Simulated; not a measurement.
Molecular dynamics of AgSnF6

input.yaml

```yaml
accuracy: low
crystal:
  lattice:
    - [-7.632496, -4.526887, 0.0]
    - [2.601915, -4.526887, 0.0]
    - [0.082173, 2.630176, 4.979996]
  atoms:
    - { symbol: Ag, position: [0.48761954, 0.51109089, -0.01205362] }
    - { symbol: Sn, position: [0.24675642, 0.73564798, 0.48437483] }
    - { symbol: F, position: [0.96725595, 0.46681823, 0.74898769] }
    - { symbol: F, position: [0.05164315, 0.51009406, 0.31104813] }
    - { symbol: F, position: [0.71859913, 0.53488343, 0.32432051] }
    - { symbol: F, position: [0.29548285, 0.43979452, 0.66321031] }
    - { symbol: F, position: [0.34204274, 0.44211633, 0.20125099] }
    - { symbol: F, position: [0.64966842, 0.52725015, 0.78151865] }
    - { symbol: Ag, position: [-0.00963857, -0.00811805, 0.00935977] }
    - { symbol: Sn, position: [0.76326255, 0.27030588, 0.51284737] }
    - { symbol: F, position: [0.45686171, -0.06800538, 0.63747794] }
    - { symbol: F, position: [0.5652486, 1.06251828, 0.23418732] }
    - { symbol: F, position: [0.19258298, 0.9790248, 0.27226607] }
    - { symbol: F, position: [0.78727859, 0.07123904, 0.77035797] }
    - { symbol: F, position: [0.88957062, 0.98489686, 0.31391878] }
    - { symbol: F, position: [0.14618114, -0.00471159, 0.77410757] }
basis:
  ecutwfc: 420.0
kpoints:
  mp_grid: { grid: [2, 2, 2] }
hamiltonian:
  xc: pbe
scf:
  occupations: { method: fermi_dirac, width: 0.05 }
  lower_state_search: "off"
md:
  timestep: 2
  n_steps: 80
  ensemble: nvt_nose_hoover
  temperature: 910.0
  initial_velocities: maxwell_boltzmann
  seed: 795495
  nose_hoover: { tau: 100.0, chain_length: 3 }
```

Run as:

```bash
$ dft run input.yaml --threads 1 --pin off --max-ram 3072MiB --backend cpu --events-out ev --progress --plain --runs-dir out
```

It goes on from the last frame of an earlier run, with new velocities.

Output, in part (step lines):

```
md step     0: t =     0.00 fs  T =   910.0 K  F+E_penalty+E_count = -36926.28998148 eV  E_kin = 1.764399 eV  conserved = -36924.52558250 eV  (15 SCF iters)
md step     1: t =     2.00 fs  T =   919.4 K  F+E_penalty+E_count = -36926.30841200 eV  E_kin = 1.782615 eV  conserved = -36924.52579471 eV  (16 SCF iters)
md step     2: t =     4.00 fs  T =   908.8 K  F+E_penalty+E_count = -36926.28800460 eV  E_kin = 1.762119 eV  conserved = -36924.52587158 eV  (16 SCF iters)
md step     3: t =     6.00 fs  T =   878.4 K  F+E_penalty+E_count = -36926.22881330 eV  E_kin = 1.703054 eV  conserved = -36924.52573831 eV  (16 SCF iters)
md step     4: t =     8.00 fs  T =   830.0 K  F+E_penalty+E_count = -36926.13454149 eV  E_kin = 1.609247 eV  conserved = -36924.52531515 eV  (15 SCF iters)
md step     5: t =    10.00 fs  T =   768.0 K  F+E_penalty+E_count = -36926.01356658 eV  E_kin = 1.489170 eV  conserved = -36924.52456826 eV  (8 SCF iters)
md step     6: t =    12.00 fs  T =   699.5 K  F+E_penalty+E_count = -36925.87924273 eV  E_kin = 1.356172 eV  conserved = -36924.52355723 eV  (7 SCF iters)
md step     7: t =    14.00 fs  T =   633.0 K  F+E_penalty+E_count = -36925.74877189 eV  E_kin = 1.227328 eV  conserved = -36924.52245609 eV  (6 SCF iters)
md step     8: t =    16.00 fs  T =   578.0 K  F+E_penalty+E_count = -36925.64035206 eV  E_kin = 1.120602 eV  conserved = -36924.52152561 eV  (6 SCF iters)
md step     9: t =    18.00 fs  T =   542.0 K  F+E_penalty+E_count = -36925.56918055 eV  E_kin = 1.050971 eV  conserved = -36924.52100891 eV  (6 SCF iters)
md step    10: t =    20.00 fs  T =   529.6 K  F+E_penalty+E_count = -36925.54379030 eV  E_kin = 1.026892 eV  conserved = -36924.52101605 eV  (12 SCF iters)
md step    11: t =    22.00 fs  T =   540.8 K  F+E_penalty+E_count = -36925.56432839 eV  E_kin = 1.048625 eV  conserved = -36924.52149109 eV  (7 SCF iters)
md step    12: t =    24.00 fs  T =   571.9 K  F+E_penalty+E_count = -36925.62333535 eV  E_kin = 1.108949 eV  conserved = -36924.52226660 eV  (8 SCF iters)
md step    13: t =    26.00 fs  T =   616.6 K  F+E_penalty+E_count = -36925.70822750 eV  E_kin = 1.195544 eV  conserved = -36924.52315305 eV  (6 SCF iters)
md step    14: t =    28.00 fs  T =   667.3 K  F+E_penalty+E_count = -36925.80420728 eV  E_kin = 1.293813 eV  conserved = -36924.52399509 eV  (6 SCF iters)
md step    15: t =    30.00 fs  T =   716.6 K  F+E_penalty+E_count = -36925.89681979 eV  E_kin = 1.389426 eV  conserved = -36924.52467525 eV  (6 SCF iters)
md step    16: t =    32.00 fs  T =   758.3 K  F+E_penalty+E_count = -36925.97393496 eV  E_kin = 1.470293 eV  conserved = -36924.52511291 eV  (7 SCF iters)
md step    17: t =    34.00 fs  T =   788.0 K  F+E_penalty+E_count = -36926.02711358 eV  E_kin = 1.527939 eV  conserved = -36924.52526726 eV  (7 SCF iters)
md step    18: t =    36.00 fs  T =   803.7 K  F+E_penalty+E_count = -36926.05234364 eV  E_kin = 1.558255 eV  conserved = -36924.52513784 eV  (9 SCF iters)
md step    19: t =    38.00 fs  T =   805.4 K  F+E_penalty+E_count = -36926.05011723 eV  E_kin = 1.561582 eV  conserved = -36924.52477697 eV  (7 SCF iters)
md step    20: t =    40.00 fs  T =   795.3 K  F+E_penalty+E_count = -36926.02476355 eV  E_kin = 1.542084 eV  conserved = -36924.52427030 eV  (18 SCF iters)
md step    21: t =    42.00 fs  T =   777.1 K  F+E_penalty+E_count = -36925.98329504 eV  E_kin = 1.506639 eV  conserved = -36924.52369540 eV  (8 SCF iters)
md step    22: t =    44.00 fs  T =   754.8 K  F+E_penalty+E_count = -36925.93413494 eV  E_kin = 1.463566 eV  conserved = -36924.52313262 eV  (7 SCF iters)
md step    23: t =    46.00 fs  T =   733.0 K  F+E_penalty+E_count = -36925.88571902 eV  E_kin = 1.421215 eV  conserved = -36924.52267450 eV  (8 SCF iters)
md step    24: t =    48.00 fs  T =   715.1 K  F+E_penalty+E_count = -36925.84505365 eV  E_kin = 1.386553 eV  conserved = -36924.52239316 eV  (7 SCF iters)
md step    25: t =    50.00 fs  T =   703.5 K  F+E_penalty+E_count = -36925.81656636 eV  E_kin = 1.364034 eV  conserved = -36924.52231525 eV  (6 SCF iters)
md step    26: t =    52.00 fs  T =   698.9 K  F+E_penalty+E_count = -36925.80158027 eV  E_kin = 1.355062 eV  conserved = -36924.52242425 eV  (7 SCF iters)
md step    27: t =    54.00 fs  T =   700.5 K  F+E_penalty+E_count = -36925.79850486 eV  E_kin = 1.358158 eV  conserved = -36924.52267178 eV  (7 SCF iters)
md step    28: t =    56.00 fs  T =   706.4 K  F+E_penalty+E_count = -36925.80355074 eV  E_kin = 1.369644 eV  conserved = -36924.52299853 eV  (8 SCF iters)
md step    29: t =    58.00 fs  T =   714.1 K  F+E_penalty+E_count = -36925.81163767 eV  E_kin = 1.384523 eV  conserved = -36924.52335302 eV  (6 SCF iters)
md step    30: t =    60.00 fs  T =   720.7 K  F+E_penalty+E_count = -36925.81722667 eV  E_kin = 1.397300 eV  conserved = -36924.52369514 eV  (15 SCF iters)
md step    31: t =    62.00 fs  T =   723.4 K  F+E_penalty+E_count = -36925.81501526 eV  E_kin = 1.402692 eV  conserved = -36924.52398298 eV  (6 SCF iters)
md step    32: t =    64.00 fs  T =   720.2 K  F+E_penalty+E_count = -36925.80065005 eV  E_kin = 1.396353 eV  conserved = -36924.52415828 eV  (6 SCF iters)
md step    33: t =    66.00 fs  T =   709.6 K  F+E_penalty+E_count = -36925.77169687 eV  E_kin = 1.375861 eV  conserved = -36924.52413758 eV  (7 SCF iters)
md step    34: t =    68.00 fs  T =   692.1 K  F+E_penalty+E_count = -36925.72893503 eV  E_kin = 1.342008 eV  conserved = -36924.52383249 eV  (5 SCF iters)
md step    35: t =    70.00 fs  T =   670.5 K  F+E_penalty+E_count = -36925.67759541 eV  E_kin = 1.299993 eV  conserved = -36924.52321378 eV  (7 SCF iters)
md step    36: t =    72.00 fs  T =   649.7 K  F+E_penalty+E_count = -36925.62760600 eV  E_kin = 1.259621 eV  conserved = -36924.52239220 eV  (6 SCF iters)
md step    37: t =    74.00 fs  T =   636.2 K  F+E_penalty+E_count = -36925.59174411 eV  E_kin = 1.233452 eV  conserved = -36924.52164250 eV  (6 SCF iters)
md step    38: t =    76.00 fs  T =   635.8 K  F+E_penalty+E_count = -36925.58143870 eV  E_kin = 1.232729 eV  conserved = -36924.52129856 eV  (5 SCF iters)
md step    39: t =    78.00 fs  T =   651.2 K  F+E_penalty+E_count = -36925.60176999 eV  E_kin = 1.262548 eV  conserved = -36924.52155730 eV  (6 SCF iters)
md step    40: t =    80.00 fs  T =   680.3 K  F+E_penalty+E_count = -36925.64856715 eV  E_kin = 1.319055 eV  conserved = -36924.52233016 eV  (13 SCF iters)
md step    41: t =    82.00 fs  T =   717.2 K  F+E_penalty+E_count = -36925.70966087 eV  E_kin = 1.390573 eV  conserved = -36924.52329263 eV  (6 SCF iters)
md step    42: t =    84.00 fs  T =   754.1 K  F+E_penalty+E_count = -36925.76960119 eV  E_kin = 1.462068 eV  conserved = -36924.52408730 eV  (6 SCF iters)
md step    43: t =    86.00 fs  T =   784.1 K  F+E_penalty+E_count = -36925.81502167 eV  E_kin = 1.520319 eV  conserved = -36924.52449741 eV  (6 SCF iters)
md step    44: t =    88.00 fs  T =   803.2 K  F+E_penalty+E_count = -36925.83808898 eV  E_kin = 1.557355 eV  conserved = -36924.52449058 eV  (5 SCF iters)
md step    45: t =    90.00 fs  T =   810.4 K  F+E_penalty+E_count = -36925.83727035 eV  E_kin = 1.571335 eV  conserved = -36924.52415974 eV  (6 SCF iters)
md step    46: t =    92.00 fs  T =   807.4 K  F+E_penalty+E_count = -36925.81612590 eV  E_kin = 1.565468 eV  conserved = -36924.52364839 eV  (6 SCF iters)
md step    47: t =    94.00 fs  T =   797.4 K  F+E_penalty+E_count = -36925.78123804 eV  E_kin = 1.546037 eV  conserved = -36924.52309625 eV  (7 SCF iters)
md step    48: t =    96.00 fs  T =   784.1 K  F+E_penalty+E_count = -36925.74010701 eV  E_kin = 1.520342 eV  conserved = -36924.52260985 eV  (6 SCF iters)
md step    49: t =    98.00 fs  T =   771.1 K  F+E_penalty+E_count = -36925.69944245 eV  E_kin = 1.494996 eV  conserved = -36924.52225992 eV  (7 SCF iters)
md step    50: t =   100.00 fs  T =   760.6 K  F+E_penalty+E_count = -36925.66400419 eV  E_kin = 1.474750 eV  conserved = -36924.52208285 eV  (16 SCF iters)
md step    51: t =   102.00 fs  T =   754.0 K  F+E_penalty+E_count = -36925.63600345 eV  E_kin = 1.461877 eV  conserved = -36924.52207852 eV  (7 SCF iters)
md step    52: t =   104.00 fs  T =   751.0 K  F+E_penalty+E_count = -36925.61509362 eV  E_kin = 1.456141 eV  conserved = -36924.52220489 eV  (8 SCF iters)
md step    53: t =   106.00 fs  T =   750.6 K  F+E_penalty+E_count = -36925.59899670 eV  E_kin = 1.455397 eV  conserved = -36924.52238542 eV  (8 SCF iters)
md step    54: t =   108.00 fs  T =   751.3 K  F+E_penalty+E_count = -36925.58463371 eV  E_kin = 1.456676 eV  conserved = -36924.52253396 eV  (8 SCF iters)
md step    55: t =   110.00 fs  T =   751.7 K  F+E_penalty+E_count = -36925.56942350 eV  E_kin = 1.457464 eV  conserved = -36924.52257862 eV  (7 SCF iters)
md step    56: t =   112.00 fs  T =   751.3 K  F+E_penalty+E_count = -36925.55236016 eV  E_kin = 1.456766 eV  conserved = -36924.52248412 eV  (6 SCF iters)
md step    57: t =   114.00 fs  T =   750.7 K  F+E_penalty+E_count = -36925.53452677 eV  E_kin = 1.455619 eV  conserved = -36924.52226856 eV  (7 SCF iters)
md step    58: t =   116.00 fs  T =   751.4 K  F+E_penalty+E_count = -36925.51881607 eV  E_kin = 1.456839 eV  conserved = -36924.52200453 eV  (6 SCF iters)
md step    59: t =   118.00 fs  T =   755.0 K  F+E_penalty+E_count = -36925.50884638 eV  E_kin = 1.463965 eV  conserved = -36924.52179797 eV  (7 SCF iters)
md step    60: t =   120.00 fs  T =   763.2 K  F+E_penalty+E_count = -36925.50737864 eV  E_kin = 1.479720 eV  conserved = -36924.52174906 eV  (17 SCF iters)
md step    61: t =   122.00 fs  T =   776.0 K  F+E_penalty+E_count = -36925.51484183 eV  E_kin = 1.504563 eV  conserved = -36924.52190182 eV  (8 SCF iters)
md step    62: t =   124.00 fs  T =   792.2 K  F+E_penalty+E_count = -36925.52866745 eV  E_kin = 1.536022 eV  conserved = -36924.52221564 eV  (8 SCF iters)
md step    63: t =   126.00 fs  T =   809.3 K  F+E_penalty+E_count = -36925.54385475 eV  E_kin = 1.569216 eV  conserved = -36924.52257904 eV  (7 SCF iters)
md step    64: t =   128.00 fs  T =   824.4 K  F+E_penalty+E_count = -36925.55460440 eV  E_kin = 1.598420 eV  conserved = -36924.52285589 eV  (7 SCF iters)
md step    65: t =   130.00 fs  T =   835.0 K  F+E_penalty+E_count = -36925.55634736 eV  E_kin = 1.619054 eV  conserved = -36924.52293796 eV  (8 SCF iters)
md step    66: t =   132.00 fs  T =   840.3 K  F+E_penalty+E_count = -36925.54741242 eV  E_kin = 1.629342 eV  conserved = -36924.52277609 eV  (9 SCF iters)
md step    67: t =   134.00 fs  T =   841.3 K  F+E_penalty+E_count = -36925.52980588 eV  E_kin = 1.631116 eV  conserved = -36924.52239835 eV  (8 SCF iters)
md step    68: t =   136.00 fs  T =   840.4 K  F+E_penalty+E_count = -36925.50881607 eV  E_kin = 1.629461 eV  conserved = -36924.52191191 eV  (7 SCF iters)
md step    69: t =   138.00 fs  T =   841.3 K  F+E_penalty+E_count = -36925.49142446 eV  E_kin = 1.631173 eV  conserved = -36924.52147670 eV  (6 SCF iters)
md step    70: t =   140.00 fs  T =   847.1 K  F+E_penalty+E_count = -36925.48386997 eV  E_kin = 1.642371 eV  conserved = -36924.52125935 eV  (19 SCF iters)
md step    71: t =   142.00 fs  T =   859.3 K  F+E_penalty+E_count = -36925.48913859 eV  E_kin = 1.666026 eV  conserved = -36924.52136537 eV  (9 SCF iters)
md step    72: t =   144.00 fs  T =   877.0 K  F+E_penalty+E_count = -36925.50538261 eV  E_kin = 1.700381 eV  conserved = -36924.52178578 eV  (7 SCF iters)
md step    73: t =   146.00 fs  T =   896.9 K  F+E_penalty+E_count = -36925.52601770 eV  E_kin = 1.739000 eV  conserved = -36924.52239712 eV  (6 SCF iters)
md step    74: t =   148.00 fs  T =   914.2 K  F+E_penalty+E_count = -36925.54155092 eV  E_kin = 1.772514 eV  conserved = -36924.52300740 eV  (8 SCF iters)
md step    75: t =   150.00 fs  T =   924.0 K  F+E_penalty+E_count = -36925.54247266 eV  E_kin = 1.791448 eV  conserved = -36924.52342200 eV  (8 SCF iters)
md step    76: t =   152.00 fs  T =   922.8 K  F+E_penalty+E_count = -36925.52221992 eV  E_kin = 1.789156 eV  conserved = -36924.52350090 eV  (7 SCF iters)
md step    77: t =   154.00 fs  T =   909.8 K  F+E_penalty+E_count = -36925.47933135 eV  E_kin = 1.763995 eV  conserved = -36924.52319624 eV  (7 SCF iters)
md step    78: t =   156.00 fs  T =   887.2 K  F+E_penalty+E_count = -36925.41821933 eV  E_kin = 1.720137 eV  conserved = -36924.52256717 eV  (8 SCF iters)
md step    79: t =   158.00 fs  T =   859.6 K  F+E_penalty+E_count = -36925.34828953 eV  E_kin = 1.666738 eV  conserved = -36924.52177349 eV  (7 SCF iters)
md step    80: t =   160.00 fs  T =   833.2 K  F+E_penalty+E_count = -36925.28150195 eV  E_kin = 1.615561 eV  conserved = -36924.52103641 eV  (17 SCF iters)
```

The run went to its last step. The conserved energy stayed within 0.29 meV per atom of its start (net change 0.28 meV per atom), so the integration is sound. The mean temperature of the second half is 11 % below the set value. A run of 0.16 ps of so small a system gives no equilibrium averages. Limits of this set-up: coarse k mesh, low accuracy level.

Mean squared displacements from the first frame to the last, about the centre of mass: Ag 0.08 Å², Sn 0.05 Å², F 0.35 Å².

Last frame:

```xyz
16
Lattice="-7.6325 -4.5269 0.0000 2.6019 -4.5269 0.0000 0.0822 2.6302 4.9800" Properties=species:S:1:pos:R:3
Ag -2.524 -4.445 0.025
Sn -0.084 -3.170 2.530
F -5.816 -4.579 3.674
F 0.612 -1.835 1.452
F -3.979 -4.506 1.317
F -0.690 -1.611 3.777
F -1.952 -3.277 1.739
F -3.212 -3.381 3.783
Ag -0.087 -0.051 -0.232
Sn -4.833 -3.257 2.568
F -3.200 -0.035 3.864
F -1.676 -6.327 1.364
F 0.747 -4.408 0.863
F -5.630 -2.127 4.032
F -3.802 -7.880 1.404
F -0.747 1.275 3.055
```

Time of the run: 11 min on 1 thread of Arm Neoverse V1, with other jobs on the host, peak memory 0.62 GiB.
